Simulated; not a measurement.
# Nb3Pb: one candidate structure, part 2 of 3

Where does Nb3Pb go from the start given, structure reported for this formula (Pm-3n, No. 223)?

DFT PBE, scalar-relativistic, plane waves, PAW. The steps go on from the part before.

**3. A loose first relaxation**

Contents of input.yaml:

```yaml
crystal:
  lattice:
    - [5.319, 0.0, 0.0]
    - [0.0, 5.319, 0.0]
    - [0.0, 0.0, 5.319]
  atoms:
    - { symbol: Nb, position: [0.25, 0.0, 0.5] }
    - { symbol: Nb, position: [0.5, 0.75, 0.0] }
    - { symbol: Nb, position: [0.75, 0.0, 0.5] }
    - { symbol: Nb, position: [0.5, 0.25, 0.0] }
    - { symbol: Nb, position: [0.0, 0.5, 0.75] }
    - { symbol: Nb, position: [0.0, 0.5, 0.25] }
    - { symbol: Pb, position: [0.0, 0.0, 0.0] }
    - { symbol: Pb, position: [0.5, 0.5, 0.5] }
basis:
  ecutwfc: 420
kpoints:
  mp_grid: { grid: [4, 4, 4] }
hamiltonian:
  xc: pbe
scf:
  occupations: { method: gaussian, width: 0.1 }
  lower_state_search: "off"
output:
  forces: true
  stress: true
  eigenvalues: true
relax:
  adjacent_minimum: "off"
  f_tol: 0.04
  max_steps: 70
  cell: { stress_tol: 0.4 }
```

Run with:

```sh
$ dft run input.yaml --threads 1 --pin off --max-ram 2560MiB --backend cpu --events-out ev --progress --plain --runs-dir out
```

Standard output:

```text
Warning: RAYON_NUM_THREADS=1 ignored (pool sized by the plan → 1); use --threads N
Engine: dft, aarch64-unknown-linux-gnu
Pseudopotentials: kind: paw
Pseudopotential: Nb, paw, valence charge 13, recommended cutoff 420 eV (normal), Nb.paw
Pseudopotential: Pb, paw, valence charge 14, recommended cutoff 420 eV (normal), Pb.paw
Functional definition: PBE
  parameter kappa = 0.804
  parameter beta = 0.06672455060314922
  exchange = pbe_x(kappa = kappa, mu = beta*pi^2/3)
  correlation = pbe_c(beta = beta)
Crystal: 8 atoms, lattice volume = 150.484 Å³
Basis set: ecut = 420 eV, 2945 PW (Γ), exchange–correlation on 72×72×72 points (8 copies of the dense FFT grid, shifted against one another)
Bands: 64, of which v1, the nominal top of the filled ones, is band 53 counted from 1 (52 counted from 0)
Symmetry: 48 space group operations
Space group: Pm-3n (ITA 223), of the structure as read, at distance tolerance 5.3e-5 Å
k-points: 10 of 64
Non-local potential: Nb, projectors of the file, l = 0: 3, l = 1: 2, l = 2: 2, l = 3: 1
Non-local potential: Pb, projectors of the file, l = 0: 2, l = 1: 2, l = 2: 2, l = 3: 2
PAW form: soft (Blöchl's): semilocal exchange-correlation on the pseudo side does not see the compensation charge
PAW one-centre angular grid: Nb, 590 points (default); XC on 64 Gauss nodes
PAW one-centre angular grid: Pb, 590 points (default); XC on 64 Gauss nodes
Initial density: superposition of atomic densities (neutral atoms: chi_scale 0, normalization atom), corrected by the library's trained network
Initial wavefunctions: pseudopotential atomic-orbital guess
Functional: x = pbe(κ = 0.804, μ = 0.2195149727645171), c = pbe(β = 0.06672455060314922)
SCF iter   1: F=—  HF=-51125.630585 eV  |F-HF|=—  |Δ(HF+E_count)|=         —  Δρ=6.93e-3  dr2=6.99e-2  ethr=1.77e-3  ⟨swp⟩=5.8  Hψ=2504  notcnv=0
preconditioner: auto → Kerker (q_TF=auto, 2.574 Å⁻¹)  [metal: Δε(μ)=0.013 eV  Ē_g=9.513 eV  σ=0.100 eV  W_gap=0.08  n_scr=32 (ndim 8)  ℏωp=23.1 eV  f_vac=0.000  D(μ)=10.99/eV (n_scr^D=122)]
SCF iter   2: F=—  HF=-51125.616016 eV  |F-HF|=—  |Δ(HF+E_count)|=   1.46e-2  Δρ=3.89e-3  dr2=2.33e-2  ethr=6.59e-5  ⟨swp⟩=1.2  Hψ=745  notcnv=0  defer=1
SCF iter   3: F=—  HF=-51125.608914 eV  |F-HF|=—  |Δ(HF+E_count)|=   7.10e-3  Δρ=5.25e-4  dr2=2.54e-4  ethr=2.20e-5  ⟨swp⟩=2.7  Hψ=1039  notcnv=0  defer=1
SCF iter   4: F=—  HF=-51125.608886 eV  |F-HF|=—  |Δ(HF+E_count)|=   2.75e-5  Δρ=8.45e-5  dr2=1.21e-5  ethr=2.39e-7  ⟨swp⟩=2.4  Hψ=1078  notcnv=0  defer=1
SCF iter   5: F=—  HF=-51125.609104 eV  |F-HF|=—  |Δ(HF+E_count)|=   2.18e-4  Δρ=1.59e-5  dr2=5.04e-7  ethr=1.14e-8  ⟨swp⟩=2.0  Hψ=784  notcnv=0  defer=1
SCF iter   6: F=-51125.609104 eV  HF=-51125.609104 eV  |F-HF|=2.11e-8  |Δ(HF+E_count)|=   1.42e-7  Δρ=3.36e-6  dr2=3.09e-8  ethr=9.43e-11  ⟨swp⟩=10.2  Hψ=2727  notcnv=0
SCF 1 converged in 6 iterations: F = -51125.609104 eV  dr2 = 3.09e-8
relax step   1: F+E_penalty+E_count = -51125.60910391 eV  Δ(F+E_penalty+E_count) = +0.000e0 eV  max|allowed force component| = 3.581e-17 eV/Å  Δτ_max = 0.0000 Å  P = +4.559 GPa  Ω = 150.484 Å³  (6 SCF iters, dr2 threshold 1.00e-7 eV, accepted)
Crystal: 8 atoms, lattice volume = 167.897 Å³
Basis set: ecut = 420 eV, 3239 PW (Γ), exchange–correlation on 72×72×72 points (8 copies of the dense FFT grid, shifted against one another)
Initial density: handed on by an earlier stage of this run
Initial wavefunctions: those handed on with the density
iter 1 solved again at ethr=9.94e-5 eV; its pass at ethr=3.10e-3 eV (dr2=1.05e-1 eV) is discarded
SCF iter   1: F=—  HF=-51125.241371 eV  |F-HF|=—  |Δ(HF+E_count)|=         —  Δρ=6.20e-3  dr2=1.16e-1  ethr=9.94e-5  ⟨swp⟩=1.9  Hψ=3133  notcnv=0
preconditioner: auto → Kerker (q_TF=auto, 2.527 Å⁻¹)  [metal: Δε(μ)=0.077 eV  Ē_g=9.191 eV  σ=0.100 eV  W_gap=0.40  n_scr=32 (ndim 8)  ℏωp=21.8 eV  f_vac=0.000  D(μ)=12.03/eV (n_scr^D=122)]
SCF iter   2: F=—  HF=-51125.220836 eV  |F-HF|=—  |Δ(HF+E_count)|=   2.05e-2  Δρ=3.77e-3  dr2=4.48e-2  ethr=9.94e-5  ⟨swp⟩=1.9  Hψ=689  notcnv=0
SCF iter   3: F=—  HF=-51125.208734 eV  |F-HF|=—  |Δ(HF+E_count)|=   1.21e-2  Δρ=7.69e-4  dr2=1.12e-3  ethr=4.23e-5  ⟨swp⟩=2.0  Hψ=930  notcnv=0
SCF iter   4: F=—  HF=-51125.208422 eV  |F-HF|=—  |Δ(HF+E_count)|=   3.12e-4  Δρ=1.25e-4  dr2=4.67e-5  ethr=1.06e-6  ⟨swp⟩=3.0  Hψ=1166  notcnv=0
SCF iter   5: F=—  HF=-51125.208647 eV  |F-HF|=—  |Δ(HF+E_count)|=   2.24e-4  Δρ=2.99e-5  dr2=9.72e-7  ethr=4.41e-8  ⟨swp⟩=2.0  Hψ=828  notcnv=0
SCF iter   6: F=-51125.208647 eV  HF=-51125.208647 eV  |F-HF|=5.42e-9  |Δ(HF+E_count)|=   1.48e-7  Δρ=7.28e-6  dr2=6.33e-8  ethr=7.55e-10  ⟨swp⟩=7.4  Hψ=2455  notcnv=0
SCF 2 converged in 6 iterations: F = -51125.208647 eV  dr2 = 6.33e-8
relax step   2: F+E_penalty+E_count = -51125.20864668 eV  Δ(F+E_penalty+E_count) = +4.005e-1 eV  max|allowed force component| = 3.121e-17 eV/Å  Δτ_max = 0.0000 Å  P = -10.413 GPa  Ω = 167.897 Å³  energy of the carried Pulay correction = -2.805e-3 eV  (6 SCF iters, dr2 threshold 8.00e-7 eV, rejected (line search))
Crystal: 8 atoms, lattice volume = 155.391 Å³
Basis set: ecut = 420 eV, 2969 PW (Γ), exchange–correlation on 72×72×72 points (8 copies of the dense FFT grid, shifted against one another)
iter 1 solved again at ethr=3.76e-5 eV; its pass at ethr=3.10e-3 eV (dr2=3.99e-2 eV) is discarded
SCF iter   1: F=—  HF=-51125.679824 eV  |F-HF|=—  |Δ(HF+E_count)|=         —  Δρ=4.22e-3  dr2=4.58e-2  ethr=3.76e-5  ⟨swp⟩=2.0  Hψ=3122  notcnv=0
preconditioner: auto → Kerker (q_TF=auto, 2.560 Å⁻¹)  [metal: Δε(μ)=0.030 eV  Ē_g=9.259 eV  σ=0.100 eV  W_gap=0.17  n_scr=32 (ndim 8)  ℏωp=22.7 eV  f_vac=0.000  D(μ)=11.35/eV (n_scr^D=122)]
SCF iter   2: F=—  HF=-51125.671659 eV  |F-HF|=—  |Δ(HF+E_count)|=   8.17e-3  Δρ=2.58e-3  dr2=1.79e-2  ethr=3.76e-5  ⟨swp⟩=2.0  Hψ=672  notcnv=0
SCF iter   3: F=—  HF=-51125.666807 eV  |F-HF|=—  |Δ(HF+E_count)|=   4.85e-3  Δρ=4.72e-4  dr2=4.16e-4  ethr=1.69e-5  ⟨swp⟩=2.1  Hψ=929  notcnv=0
SCF iter   4: F=—  HF=-51125.666686 eV  |F-HF|=—  |Δ(HF+E_count)|=   1.21e-4  Δρ=6.65e-5  dr2=1.16e-5  ethr=3.93e-7  ⟨swp⟩=3.0  Hψ=1151  notcnv=0
SCF iter   5: F=—  HF=-51125.666957 eV  |F-HF|=—  |Δ(HF+E_count)|=   2.71e-4  Δρ=1.97e-5  dr2=4.51e-7  ethr=1.10e-8  ⟨swp⟩=2.0  Hψ=826  notcnv=0
SCF iter   6: F=—  HF=-51125.666952 eV  |F-HF|=—  |Δ(HF+E_count)|=   5.09e-6  Δρ=4.94e-6  dr2=2.63e-8  ethr=4.26e-10  ⟨swp⟩=2.0  Hψ=824  notcnv=0
SCF iter   7: F=-51125.666952 eV  HF=-51125.666952 eV  |F-HF|=1.82e-10  |Δ(HF+E_count)|=  5.17e-10  Δρ=7.72e-7  dr2=7.67e-10  ethr=4.83e-12  ⟨swp⟩=7.0  Hψ=2509  notcnv=0
SCF 3 converged in 7 iterations: F = -51125.666952 eV  dr2 = 7.67e-10
relax step   3: F+E_penalty+E_count = -51125.66695169 eV  Δ(F+E_penalty+E_count) = -5.785e-2 eV  max|allowed force component| = 5.522e-17 eV/Å  Δτ_max = 0.0000 Å  P = -0.586 GPa  Ω = 155.391 Å³  energy of the carried Pulay correction = -8.225e-4 eV  (7 SCF iters, accepted)
Crystal: 8 atoms, lattice volume = 154.816 Å³
iter 1 solved again at ethr=7.42e-8 eV; its pass at ethr=3.10e-3 eV (dr2=7.87e-5 eV) is discarded
SCF iter   1: F=—  HF=-51125.667925 eV  |F-HF|=—  |Δ(HF+E_count)|=         —  Δρ=2.15e-4  dr2=1.25e-4  ethr=7.42e-8  ⟨swp⟩=3.0  Hψ=2954  notcnv=0
preconditioner: auto → Kerker (q_TF=auto, 2.561 Å⁻¹)  [metal: Δε(μ)=0.024 eV  Ē_g=9.370 eV  σ=0.100 eV  W_gap=0.14  n_scr=32 (ndim 8)  ℏωp=22.7 eV  f_vac=0.000  D(μ)=11.59/eV (n_scr^D=122)]
SCF iter   2: F=—  HF=-51125.668161 eV  |F-HF|=—  |Δ(HF+E_count)|=   2.36e-4  Δρ=1.29e-4  dr2=4.63e-5  ethr=7.42e-8  ⟨swp⟩=2.0  Hψ=720  notcnv=0
SCF iter   3: F=—  HF=-51125.668148 eV  |F-HF|=—  |Δ(HF+E_count)|=   1.33e-5  Δρ=2.42e-5  dr2=1.43e-6  ethr=4.37e-8  ⟨swp⟩=2.0  Hψ=867  notcnv=0
iter 4 did not close the SCF: its close was put off for the readings that it lacked (scf_convergence_deferred on its scf_iter line)
SCF iter   4: F=-51125.668147 eV  HF=-51125.668147 eV  |F-HF|=5.90e-9  |Δ(HF+E_count)|=   4.82e-7  Δρ=3.02e-6  dr2=1.47e-8  ethr=1.35e-9  ⟨swp⟩=2.2  Hψ=901  notcnv=0
iter 5 did not close the SCF: its close was put off for the readings that it lacked (scf_convergence_deferred on its scf_iter line)
SCF iter   5: F=-51125.668147 eV  HF=-51125.668147 eV  |F-HF|=2.40e-10  |Δ(HF+E_count)|=   3.95e-9  Δρ=8.84e-7  dr2=1.16e-9  ethr=1.39e-11  ⟨swp⟩=2.3  Hψ=1013  notcnv=0
SCF iter   6: F=-51125.668147 eV  HF=-51125.668147 eV  |F-HF|=1.46e-11  |Δ(HF+E_count)|=  7.28e-11  Δρ=2.51e-7  dr2=5.90e-11  ethr=1.09e-12  ⟨swp⟩=1.3  Hψ=1555  notcnv=0
SCF 4 converged in 6 iterations: F = -51125.668147 eV  dr2 = 5.90e-11
relax step   4: F+E_penalty+E_count = -51125.66814740 eV  Δ(F+E_penalty+E_count) = -1.196e-3 eV  max|allowed force component| = 3.414e-17 eV/Å  Δτ_max = 0.0000 Å  P = -0.026 GPa  Ω = 154.816 Å³  energy of the carried Pulay correction = -7.276e-4 eV  (6 SCF iters, dr2 threshold 8.00e-7 eV, accepted)
Initial wavefunctions: pseudopotential atomic-orbital guess (no wavefunctions were taken with the density)
iter 1 solved again at ethr=5.74e-8 eV; its pass at ethr=3.10e-3 eV (dr2=6.09e-5 eV) is discarded
SCF iter   1: F=—  HF=-51125.668612 eV  |F-HF|=—  |Δ(HF+E_count)|=         —  Δρ=6.00e-5  dr2=5.28e-7  ethr=5.74e-8  ⟨swp⟩=4.0  Hψ=4163  notcnv=0
preconditioner: auto → Kerker (q_TF=auto, 2.561 Å⁻¹)  [metal: Δε(μ)=0.024 eV  Ē_g=9.375 eV  σ=0.100 eV  W_gap=0.14  n_scr=32 (ndim 8)  ℏωp=22.7 eV  f_vac=0.000  D(μ)=11.60/eV (n_scr^D=122)]
SCF iter   2: F=—  HF=-51125.668872 eV  |F-HF|=—  |Δ(HF+E_count)|=   2.60e-4  Δρ=3.12e-5  dr2=1.35e-7  ethr=4.98e-10  ⟨swp⟩=2.0  Hψ=1069  notcnv=0
iter 3 did not close the SCF: its close was put off for the readings that it lacked (scf_convergence_deferred on its scf_iter line)
SCF iter   3: F=-51125.668873 eV  HF=-51125.668873 eV  |F-HF|=4.52e-9  |Δ(HF+E_count)|=   1.66e-6  Δρ=2.29e-6  dr2=1.62e-9  ethr=1.28e-10  ⟨swp⟩=2.5  Hψ=1107  notcnv=0
iter 4 did not close the SCF: its close was put off for the readings that it lacked (scf_convergence_deferred on its scf_iter line)
SCF iter   4: F=-51125.668873 eV  HF=-51125.668873 eV  |F-HF|=1.46e-11  |Δ(HF+E_count)|=   5.03e-9  Δρ=2.33e-7  dr2=3.92e-11  ethr=1.52e-12  ⟨swp⟩=2.6  Hψ=1113  notcnv=0
iter 5 did not close the SCF: its close was put off for the readings that it lacked (scf_convergence_deferred on its scf_iter line)
SCF iter   5: F=-51125.668873 eV  HF=-51125.668873 eV  |F-HF|=7.28e-12  |Δ(HF+E_count)|=  1.46e-11  Δρ=4.28e-8  dr2=1.72e-12  ethr=1.00e-12  ⟨swp⟩=1.0  Hψ=640  notcnv=0
iter 6 did not close the SCF: its close was put off for the readings that it lacked (scf_convergence_deferred on its scf_iter line)
SCF iter   6: F=-51125.668873 eV  HF=-51125.668873 eV  |F-HF|=1.46e-11  |Δ(HF+E_count)|=  1.46e-11  Δρ=9.75e-9  dr2=1.81e-13  ethr=1.00e-12  ⟨swp⟩=1.0  Hψ=640  notcnv=0
SCF iter   7: F=-51125.668873 eV  HF=-51125.668873 eV  |F-HF|=0.00e0  |Δ(HF+E_count)|=    0.00e0  Δρ=2.69e-9  dr2=2.25e-14  ethr=1.00e-12  ⟨swp⟩=2.2  Hψ=1537  notcnv=0
SCF 5 converged in 7 iterations: F = -51125.668873 eV  dr2 = 2.25e-14
relax step   5: F+E_penalty+E_count = -51125.66887333 eV  Δ(F+E_penalty+E_count) = -7.259e-4 eV  max|allowed force component| = 4.106e-17 eV/Å  Δτ_max = 0.0000 Å  P = -0.027 GPa  Ω = 154.816 Å³  stress off target by 2.71e-2 GPa  SCF on the basis re-selected at this cell (its energy is not comparable with the rows above)  (7 SCF iters)
basis re-selected at this cell: Δ(F+E_penalty+E_count) = -7.259e-4 eV, ΔP = -0.001 GPa vs the last step (what re-selecting the basis moved, of the pressure what is left beyond the Pulay correction that the steps carried, after the strain that the cell walked since its last selection, with what the two solves' SCF thresholds leave and, on support functions, any second-order correction that the steps lacked; it is no measure of the basis error at this ecutwfc). This SCF's stress stands 2.71e-2 GPa from its target on what of the cell is left free (relax.cell.stress_tol is 4.00e-1 GPa) and its largest allowed force component is 4.11e-17 eV/Å (relax.f_tol is 4.00e-2 eV/Å): within both
SCF converged after 7 iterations
Free energy (F): -51125.668873 eV
Harris-Foulkes:  -51125.668873 eV  (|F-HF|=0.00e0)
Internal energy: -51125.610874 eV  (E = F + TS)
E sigma→0 (E₀):  -51125.639874 eV
Entropy (-TS):   -0.057999 eV (-7.250 meV/atom)
Fermi energy:    17.025028 eV
--- Per-component energies (eV) ---
  E_band       = -390.580815
  E_kinetic    = 2952.924496
  E_local      = -5878.833701  (includes V_loc(G=0)·N_el)
  E_nonlocal   = 1422.190387
  E_hartree    = 1995.773665
  E_xc         = -1491.556199
  E_vxc        = -1539.927206  (∫ρ·V_xc dr)
  E_paw        = -39266.329919  (= ΣΔE_a)
  E_vpaw       = -1338.482285  (= ΣTr[D̂ρ^β])
  E_aug_tail   = 0.000162  (compensation charges beyond the density's cutoff)
  E_ewald      = -10859.779766
  E_smearing   = -0.057999  (= −TS)
  E_closure    = -0.000000  (closes the sum)
  Σ components = -51125.668873   (vs F -51125.668873, Δ=0.00e0)
--- Forces (eV/Å), atoms counted from 1 ---
  atom   1  Nb    -0.00000000    -0.00000000     0.00000000
  atom   2  Nb     0.00000000    -0.00000000     0.00000000
  atom   3  Nb     0.00000000     0.00000000    -0.00000000
  atom   4  Nb    -0.00000000     0.00000000    -0.00000000
  atom   5  Nb    -0.00000000     0.00000000     0.00000000
  atom   6  Nb     0.00000000    -0.00000000    -0.00000000
  atom   7  Pb     0.00000000    -0.00000000    -0.00000000
  atom   8  Pb     0.00000000     0.00000000    -0.00000000
  max |Σ_I F_I| component: 1.65e-17 eV/Å
--- Stress (GPa, compression-positive) ---
       -0.027104       0.000000       0.000000
        0.000000      -0.027104       0.000000
        0.000000       0.000000      -0.027104
  P = ⅓ Tr σ = -0.0271 GPa (-0.271 kbar)
--- Band table (eV; the first three rows and the last of 10) ---
  k-point 0: bands = ["-37.6849", "-37.6259", "-37.6259", "-37.4375", "-37.4375", "-37.4375", "-14.5070", "-14.5070", "-14.3813", "-13.8736", "-13.8736", "-13.8736", "-13.5680", "-13.5680", "-13.5680", "-13.5529", "-13.5529", "-13.5529", "-13.4714", "-13.4714", "-13.4714", "-12.9369", "-12.9369", "-12.9369", "0.3638", "0.3638", "0.3925", "0.3925", "0.4271", "0.4271", "0.4271", "0.4456", "0.4456", "0.4456", "6.7924", "7.9699", "13.4810", "13.4810", "13.4810", "13.8648", "13.8648", "13.8648", "14.2796", "14.2796", "14.6211", "15.1134", "15.1134", "15.1134", "15.5958", "16.5332", "16.5332", "16.5332", "16.8840", "16.8840", "18.2990", "19.1356", "19.1356", "19.1356", "20.1713", "20.1713", "20.5494", "20.5494", "20.5494", "20.5998"]
  k-point 1: bands = ["-37.6713", "-37.6324", "-37.6038", "-37.4679", "-37.4375", "-37.4375", "-14.4988", "-14.4572", "-14.2411", "-13.8684", "-13.8684", "-13.8224", "-13.6088", "-13.6088", "-13.5989", "-13.5540", "-13.5034", "-13.5034", "-13.4857", "-13.4841", "-13.4841", "-13.1771", "-12.9375", "-12.9375", "0.3649", "0.3735", "0.3861", "0.3929", "0.4198", "0.4198", "0.4292", "0.4402", "0.4402", "0.4423", "7.0616", "7.8995", "12.9931", "13.2979", "13.5900", "13.5900", "14.0275", "14.0275", "14.4031", "14.9215", "15.0280", "15.1315", "15.1656", "15.1656", "15.7820", "16.4719", "16.5340", "16.5340", "16.8859", "16.9455", "18.6517", "19.0270", "19.0270", "19.2028", "19.6877", "19.7972", "20.0980", "20.0980", "20.1054", "20.2307"]
  k-point 2: bands = ["-37.6492", "-37.6492", "-37.5391", "-37.5391", "-37.4375", "-37.4375", "-14.4770", "-14.4770", "-13.8640", "-13.8640", "-13.7375", "-13.7375", "-13.7015", "-13.7015", "-13.6204", "-13.6204", "-13.5199", "-13.5199", "-13.5087", "-13.5087", "-13.4704", "-13.4704", "-12.9381", "-12.9381", "0.3726", "0.3726", "0.3884", "0.3884", "0.4083", "0.4083", "0.4351", "0.4351", "0.4391", "0.4391", "7.5931", "7.5931", "12.6120", "12.6120", "13.6651", "13.6651", "14.1980", "14.1980", "15.0031", "15.0031", "15.5780", "15.5780", "15.8808", "15.8808", "16.0937", "16.0937", "16.1901", "16.1901", "16.5883", "16.5883", "18.3756", "18.3756", "19.0237", "19.0237", "19.4681", "19.4681", "19.6816", "19.6816", "19.8337", "19.8337"]
  k-point 9: bands = ["-37.5427", "-37.5427", "-37.5427", "-37.5427", "-37.5427", "-37.5427", "-13.8204", "-13.8204", "-13.7840", "-13.7840", "-13.7840", "-13.7840", "-13.7840", "-13.7840", "-13.5614", "-13.5614", "-13.5614", "-13.5614", "-13.5614", "-13.5614", "-13.5255", "-13.5255", "-13.5255", "-13.5255", "0.3852", "0.3852", "0.3852", "0.3852", "0.4096", "0.4096", "0.4096", "0.4096", "0.4096", "0.4096", "8.0807", "8.0807", "13.5714", "13.5714", "13.5714", "13.5714", "13.5714", "13.5714", "15.6824", "15.6824", "15.6824", "15.6824", "15.6824", "15.6824", "17.0413", "17.0413", "17.0413", "17.0413", "17.0413", "17.0413", "17.1708", "17.1708", "17.1708", "17.1708", "19.2902", "19.2902", "19.2902", "19.2902", "19.2902", "19.2902"]
--- Relaxed structure (4 steps of the walk, 3 accepted, 1 SCFs on fresh bases) ---
  F+E_penalty+E_count = -51125.66887333 eV   max|allowed force component| = 4.106e-17 eV/Å   (the final SCF, on the basis selected at the relaxed cell)
  cell:  # Å, volume = 154.8162 Å³
    - [5.369561003293945, 5.456801509097167e-34, 0.0]
    - [5.456801509097167e-34, 5.369561003293945, 1.6851887013388314e-34]
    - [0.0, 1.6851887013388314e-34, 5.369561003293945]
  atoms:
    - { symbol: Nb, position: [0.24999999999999997, 6.716016104265608e-35, 0.49999999999999994] }
    - { symbol: Nb, position: [0.49999999999999994, 0.75, -2.781642331707061e-36] }
    - { symbol: Nb, position: [0.75, -6.560432719610807e-35, 0.49999999999999994] }
    - { symbol: Nb, position: [0.49999999999999994, 0.24999999999999997, -2.7816423317070604e-36] }
    - { symbol: Nb, position: [4.205466033699489e-35, 0.49999999999999994, 0.75] }
    - { symbol: Nb, position: [3.4511223505246926e-35, 0.49999999999999994, 0.24999999999999997] }
    - { symbol: Pb, position: [-2.1310209049687994e-35, -5.4218452228188535e-37, -3.9131578564692556e-36] }
    - { symbol: Pb, position: [0.49999999999999994, 0.49999999999999994, 0.49999999999999994] }
```

Run time: 34 s. Hardware: 1 thread of Arm Neoverse V1, shared host; peak memory 0.43 GiB.

Relaxation path:

| step | energy from step 1 (eV/cell) | largest force component (eV/Å) | pressure (GPa) | volume (Å³) |
| --- | --- | --- | --- | --- |
| 1 | 0.0000 | 0.0000 | 4.56 | 150.48 |
| 2 | 0.4005 | 0.0000 | -10.41 | 167.90 |
| 3 | -0.0578 | 0.0000 | -0.59 | 155.39 |
| 4 | -0.0590 | 0.0000 | -0.03 | 154.82 |
| 5 | -0.0598 | 0.0000 | -0.03 | 154.82 |

Step 1 is the start. Step 5 repeats the geometry before it on a plane-wave basis chosen anew for that cell, so its energy need not be comparable with the rows above. Step 2 was tried and not accepted.

|  | before | after | change |
| --- | --- | --- | --- |
| a (Å) | 5.319 | 5.370 | +1.0 % |
| b (Å) | 5.319 | 5.370 | +1.0 % |
| c (Å) | 5.319 | 5.370 | +1.0 % |
| volume (Å³/atom) | 18.81 | 19.35 | +2.9 % |
| shortest distance (Å) | 2.659 | 2.685 | +1.0 % |
| space group (0.01 Å) | Pm-3n | Pm-3n | same |

The run keeps the 48 symmetry operations of the start, so it could not have lowered the symmetry.

[end of part 2 of 3]
